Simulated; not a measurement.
# CH4O4W: a spread of methods and bases, part 2 of 2

Gaussian basis; the settings change from run to run. The steps go on from the part before.

## 5. SPW92/ANO-RCC-VTZP

Options: the search for lower states set to off.

The input, in.yaml:

```yaml
crystal:
  periodic: [false, false, false]
  atoms:
    - {symbol: C, position_ang: [-0.218020, -1.566015, 1.149425]}
    - {symbol: O, position_ang: [0.322581, -0.437491, 0.507317]}
    - {symbol: W, position_ang: [-0.074907, 0.876427, -0.740186]}
    - {symbol: O, position_ang: [-0.476535, 0.160852, -2.236852]}
    - {symbol: O, position_ang: [-1.450366, 1.757493, -0.245057]}
    - {symbol: O, position_ang: [1.416127, 2.010830, -0.920553]}
    - {symbol: H, position_ang: [-1.109594, -1.287500, 1.716666]}
    - {symbol: H, position_ang: [-0.477445, -2.331571, 0.413995]}
    - {symbol: H, position_ang: [0.533751, -1.964115, 1.833272]}
    - {symbol: H, position_ang: [1.534387, 2.781111, -1.478019]}
basis:
  gaussian: {orbitals: ANO-RCC-VTZP}
hamiltonian: {xc: {name: SPW92}}
scf: {lower_state_search: off}
output: {forces: true}
```

Command:

```
dft run in.yaml --threads 4 --pin off --events-out ev --progress --plain --max-ram 11315MiB
```

What it wrote:

```text
Functional definition: SPW92
  name "SPW92"
  cite "Dirac, Proc. Camb. Phil. Soc. 26, 376 (1930) doi:10.1017/S0305004100016108"
  cite "Slater, Phys. Rev. 81, 385 (1951) doi:10.1103/PhysRev.81.385"
  cite "Perdew & Wang, Phys. Rev. B 45, 13244 (1992) doi:10.1103/PhysRevB.45.13244"
  exchange = slater_x
  correlation = pw_c
these checks for a lower state are left out or cut short: stability, starts, cluster_reference, orbital_swaps, neighbouring_geometries, increment
2285 factors; their error is unknown
mean field evaluation 1: about -448265.9477 eV, gradient 1.5e2 eV
mean field evaluation 2: about -447898.9327 eV, gradient 4.7e2 eV
mean field evaluation 4: about -448288.6430 eV, gradient 7.2e1 eV
mean field evaluation 8: about -448296.8367 eV, gradient 3.0e0 eV
mean field evaluation 16: about -448296.8089 eV, gradient 1.9e-2 eV
mean field -448296.80894900 eV, -16474.6038623848 hartree, gradient 4.0e-6 eV, S^2 0.000000; 0 other end points of the search recorded, 0 dependent functions left out
the calculation of the forces begins
reference -448296.80903608 eV, -16474.6038655851 hartree; 58, 58 occupied and 252, 252 virtual orbitals, 2285 factors
Total energy: -448296.80903608 eV, -16474.6038655851 hartree
Relativity: scalar
Atom 0 at    -0.218020    -1.566015     1.149425 Å, force     0.183194     0.429321    -0.255126 eV/Å
Atom 1 at     0.322581    -0.437491     0.507317 Å, force    -0.245580     0.235682    -0.308708 eV/Å
Atom 2 at    -0.074907     0.876427    -0.740186 Å, force     0.584154    -0.041296     0.319012 eV/Å
Atom 3 at    -0.476535     0.160852    -2.236852 Å, force    -0.016781     0.075800     0.140999 eV/Å
Atom 4 at    -1.450366     1.757493    -0.245057 Å, force     0.092473    -0.103171    -0.082186 eV/Å
Atom 5 at     1.416127     2.010830    -0.920553 Å, force    -0.571590    -0.861067     0.409093 eV/Å
Atom 6 at    -1.109594    -1.287500     1.716666 Å, force    -0.242493     0.084257     0.157010 eV/Å
Atom 7 at    -0.477445    -2.331571     0.413995 Å, force    -0.065446    -0.207870    -0.207504 eV/Å
Atom 8 at     0.533751    -1.964115     1.833272 Å, force     0.212036    -0.104732     0.186904 eV/Å
Atom 9 at     1.534387     2.781111    -1.478019 Å, force     0.070032     0.493077    -0.359494 eV/Å
Dipole moment:     0.406183    -0.184090     0.347510 e Å
Checks for a lower state left out: stability, starts, cluster_reference, orbital_swaps, neighbouring_geometries, increment
```

Run time: 10 s. Hardware: 4 threads of Arm Neoverse V1, shared host; peak memory 1 GiB.

Largest force 1.112 eV/Å, dipole 2.72 D.

## 6. MP2/def2-TZVP

This run has multiplicity 3, the search for lower states set to light.

Changes to in.yaml since step 5:

```diff
@@ -14,5 +14,7 @@
 basis:
-  gaussian: {orbitals: ANO-RCC-VTZP}
-hamiltonian: {xc: {name: SPW92}}
-scf: {lower_state_search: off}
+  gaussian: {orbitals: def2-TZVP}
+magnetization: {spin_polarized: true, initial_magnetization: 2}
+hamiltonian: {xc: {name: HF}}
+correlation: {method: mp2}
+scf: {lower_state_search: light}
 output: {forces: true}
```

Launched as before.

What it wrote:

```text
Functional definition: HF
  name "HF"
  cite "Fock, Z. Phys. 61, 126 (1930) doi:10.1007/BF01340294"
  parent pbe
  exchange = exact_x
  correlation = 0
1583 factors; integrals over basis functions are off by at most 1.4e-3 eV
mean field evaluation 1: about -11034.9193 eV, gradient 5.9e1 eV
mean field evaluation 2: about -11034.9410 eV, gradient 5.9e1 eV
mean field evaluation 4: about -11048.3746 eV, gradient 1.1e1 eV
mean field evaluation 8: about -11050.9849 eV, gradient 2.7e0 eV
mean field evaluation 16: about -11051.6164 eV, gradient 2.1e-1 eV
mean field evaluation 32: about -11051.6298 eV, gradient 7.6e-2 eV
mean field evaluation 64: about -11053.2951 eV, gradient 1.4e-1 eV
mean field evaluation 96: about -11052.6449 eV, gradient 4.4e0 eV
mean field evaluation 128: about -11053.1791 eV, gradient 1.9e0 eV
mean field evaluation 160: about -11051.6268 eV, gradient 2.1e-1 eV
mean field evaluation 192: about -11051.6299 eV, gradient 1.2e-1 eV
mean field -11053.29762821 eV, -406.2011956423 hartree, gradient 3.2e-6 eV, S^2 2.131235; 11 other end points of the search recorded, 0 dependent functions left out
5 core orbitals not correlated: weight in the atoms' cores, before any rotation towards them, 1.000 or more for the frozen orbitals, at most 0.000 for the correlated occupied ones
reference -11053.29762821 eV, -406.2011956423 hartree; 24, 22 occupied and 190, 192 virtual orbitals, 1583 factors
second order -39.57704946 eV of doubles, -0.00000000 eV of singles
the calculation of the forces begins
Total energy: -11092.87467766 eV, -407.6556253835 hartree
Atom 0 at    -0.218020    -1.566015     1.149425 Å, force    -0.342283    -0.188080    -0.016708 eV/Å
Atom 1 at     0.322581    -0.437491     0.507317 Å, force     0.984651    -0.448050     0.839555 eV/Å
Atom 2 at    -0.074907     0.876427    -0.740186 Å, force     3.253756    -0.091153     1.723869 eV/Å
Atom 3 at    -0.476535     0.160852    -2.236852 Å, force    -1.065824    -1.924844    -3.971330 eV/Å
Atom 4 at    -1.450366     1.757493    -0.245057 Å, force    -3.618326     2.302333     1.320466 eV/Å
Atom 5 at     1.416127     2.010830    -0.920553 Å, force     1.105478     0.151545     0.418048 eV/Å
Atom 6 at    -1.109594    -1.287500     1.716666 Å, force    -0.013669    -0.065547     0.002967 eV/Å
Atom 7 at    -0.477445    -2.331571     0.413995 Å, force    -0.036250    -0.029720     0.048740 eV/Å
Atom 8 at     0.533751    -1.964115     1.833272 Å, force    -0.045401     0.010473    -0.030326 eV/Å
Atom 9 at     1.534387     2.781111    -1.478019 Å, force    -0.222132     0.283043    -0.335281 eV/Å
Dipole moment:     0.082282    -0.090970     0.111322 e Å
```

It took 77 s on 4 threads of Arm Neoverse V1, shared host; peak memory 1 GiB.

Largest force 4.540 eV/Å, dipole 0.80 D, ⟨S²⟩ 2.131. The spin excess of 0.13 shows a contaminated determinant.

## 7. r2SCAN/def2-TZVP

This run has charge +1, multiplicity 2, coordinates scaled by 0.92, relativity set to none.

The input, in.yaml:

```yaml
crystal:
  periodic: [false, false, false]
  atoms:
    - {symbol: C, position_ang: [-0.200578, -1.440734, 1.057471]}
    - {symbol: O, position_ang: [0.296775, -0.402492, 0.466732]}
    - {symbol: W, position_ang: [-0.068914, 0.806313, -0.680971]}
    - {symbol: O, position_ang: [-0.438412, 0.147983, -2.057904]}
    - {symbol: O, position_ang: [-1.334336, 1.616894, -0.225452]}
    - {symbol: O, position_ang: [1.302837, 1.849964, -0.846909]}
    - {symbol: H, position_ang: [-1.020827, -1.184500, 1.579333]}
    - {symbol: H, position_ang: [-0.439249, -2.145045, 0.380875]}
    - {symbol: H, position_ang: [0.491051, -1.806986, 1.686611]}
    - {symbol: H, position_ang: [1.411636, 2.558622, -1.359777]}
basis:
  gaussian: {orbitals: def2-TZVP}
total_charge: 1
magnetization: {spin_polarized: true, initial_magnetization: 1}
hamiltonian: {xc: {name: r2SCAN}, pseudopotentials: {relativity: none}}
```

Launched as before.

What it wrote:

```text
Functional definition: r2SCAN
  name "r2SCAN"
  cite "Furness, Kaplan, Ning, Perdew & Sun, J. Phys. Chem. Lett. 11, 8208 (2020) doi:10.1021/acs.jpclett.0c02405"
  cite "Furness, Kaplan, Ning, Perdew & Sun, J. Phys. Chem. Lett. 11, 9248 (2020) doi:10.1021/acs.jpclett.0c03077"
  parent r2scan
  parameter k0 = 0.174
  parameter k1 = 0.065
  parameter a1 = 4.9479
  exchange = r2scan_x(k0 = k0, k1 = k1, a1 = a1)
  correlation = r2scan_c
1284 factors; their error is unknown
mean field evaluation 1: about -11083.0646 eV, gradient 9.0e1 eV
mean field evaluation 2: about -11011.0179 eV, gradient 1.7e2 eV
mean field evaluation 4: about -11101.3505 eV, gradient 4.1e1 eV
mean field evaluation 8: about -11107.7527 eV, gradient 1.5e0 eV
mean field evaluation 16: about -11107.7499 eV, gradient 2.4e-1 eV
mean field evaluation 32: about -11107.7501 eV, gradient 9.0e-5 eV
mean field evaluation 64: about -11106.6462 eV, gradient 4.5e0 eV
mean field evaluation 96: about -11107.7204 eV, gradient 3.0e-1 eV
mean field -11107.75007441 eV, -408.2022861310 hartree, gradient 4.4e-6 eV, S^2 0.759156; 10 other end points of the search recorded, 0 dependent functions left out
reference -11107.75008910 eV, -408.2022866709 hartree; 28, 27 occupied and 191, 192 virtual orbitals, 1284 factors
Total energy: -11107.75008910 eV, -408.2022866709 hartree
```

Run time: 37 s. Hardware: 4 threads of Arm Neoverse V1, shared host; peak memory 0.76 GiB.

⟨S²⟩ 0.759.

## 8. B3LYP5/def2-TZVPP

The input, in.yaml:

```yaml
crystal:
  periodic: [false, false, false]
  atoms:
    - {symbol: C, position_ang: [-0.218020, -1.566015, 1.149425]}
    - {symbol: O, position_ang: [0.322581, -0.437491, 0.507317]}
    - {symbol: W, position_ang: [-0.074907, 0.876427, -0.740186]}
    - {symbol: O, position_ang: [-0.476535, 0.160852, -2.236852]}
    - {symbol: O, position_ang: [-1.450366, 1.757493, -0.245057]}
    - {symbol: O, position_ang: [1.416127, 2.010830, -0.920553]}
    - {symbol: H, position_ang: [-1.109594, -1.287500, 1.716666]}
    - {symbol: H, position_ang: [-0.477445, -2.331571, 0.413995]}
    - {symbol: H, position_ang: [0.533751, -1.964115, 1.833272]}
    - {symbol: H, position_ang: [1.534387, 2.781111, -1.478019]}
basis:
  gaussian: {orbitals: def2-TZVPP}
hamiltonian: {xc: {name: B3LYP5}}
```

Same command.

What it wrote:

```text
Functional definition: B3LYP5
  name "B3LYP5"
  cite "Stephens, Devlin, Chabalowski & Frisch, J. Phys. Chem. 98, 11623 (1994) doi:10.1021/j100096a001"
  cite "Becke, Phys. Rev. A 38, 3098 (1988) doi:10.1103/PhysRevA.38.3098"
  cite "Lee, Yang & Parr, Phys. Rev. B 37, 785 (1988) doi:10.1103/PhysRevB.37.785"
  cite "Vosko, Wilk & Nusair, Can. J. Phys. 58, 1200 (1980) doi:10.1139/p80-159"
  parameter a0 = 0.2
  parameter ax = 0.72
  parameter ac = 0.81
  exchange = (1 - a0 - ax)*slater_x + ax*b88_x + a0*exact_x
  correlation = (1 - ac)*vwn5_c + ac*lyp_c
1400 factors; their error is unknown
mean field evaluation 1: about -11094.7600 eV, gradient 1.3e2 eV
mean field evaluation 2: about -10893.5373 eV, gradient 3.4e2 eV
mean field evaluation 4: about -11117.5981 eV, gradient 4.4e1 eV
mean field evaluation 8: about -11120.6755 eV, gradient 3.5e-1 eV
mean field evaluation 16: about -11120.6953 eV, gradient 6.4e-5 eV
mean field -11120.69528090 eV, -408.6780136951 hartree, gradient 2.7e-5 eV, S^2 0.000000; 0 other end points of the search recorded, 0 dependent functions left out
reference -11120.69555992 eV, -408.6780239488 hartree; 28, 28 occupied and 239, 239 virtual orbitals, 1400 factors
Total energy: -11120.69555992 eV, -408.6780239488 hartree
```

It took 3.3 s on 4 threads of Arm Neoverse V1, shared host; peak memory 0.54 GiB.

## 9. All runs side by side

| level | charge | multiplicity | geometry | functions | energy (eV) | time |
| --- | --- | --- | --- | --- | --- | --- |
| B97/x2c-TZVPPall | 0 | 1 | scaled | 308 | -448636.956 | 24 s |
| wPBEh/def2-TZVP | 0 | 1 | relaxed | 219 | -11115.783 | 4.7 s |
| B3LYP/def2-mTZVPP | 0 | 1 | shaken | 171 | -11116.558 | 3.2 s |
| SPW92/ANO-RCC-VTZP | 0 | 1 | relaxed | 310 | -448296.809 | 10 s |
| MP2/def2-TZVP | 0 | 3 | relaxed | 219 | -11092.875 | 77 s |
| r2SCAN/def2-TZVP | 1 | 2 | scaled | 219 | -11107.750 | 37 s |
| B3LYP5/def2-TZVPP | 0 | 1 | relaxed | 267 | -11120.696 | 3.3 s |

## 10. Results

This closing draws on all 2 parts.

| quantity | value |
| --- | --- |
| runs | 7 |
| quickest | B3LYP/def2-mTZVPP, 3.2 s |
| slowest | MP2/def2-TZVP, 77 s |
| spread of total energies, same state and geometry | 437181.0 eV |
| dipole, same state and geometry | 2.69 to 2.72 D |

MP2/def2-TZVP took 24 times as long as B3LYP/def2-mTZVPP. The jobs differ in tasks and options as well as level. Total energies at one charge and spin differ by 437181 eV between levels, so only differences within one level mean anything. Some of these runs are scalar-relativistic and others not, which shifts the totals of all-electron atoms past neon by several eV an atom and more; core potentials, where a basis has them, take the core out of the total altogether. At the PBE0-D4/def2-TZVP geometry and in the same state, the sound runs without point charges leave forces up to 1.11 eV/Å (SPW92/ANO-RCC-VTZP), against 33.4 eV/Å where the atoms were moved.
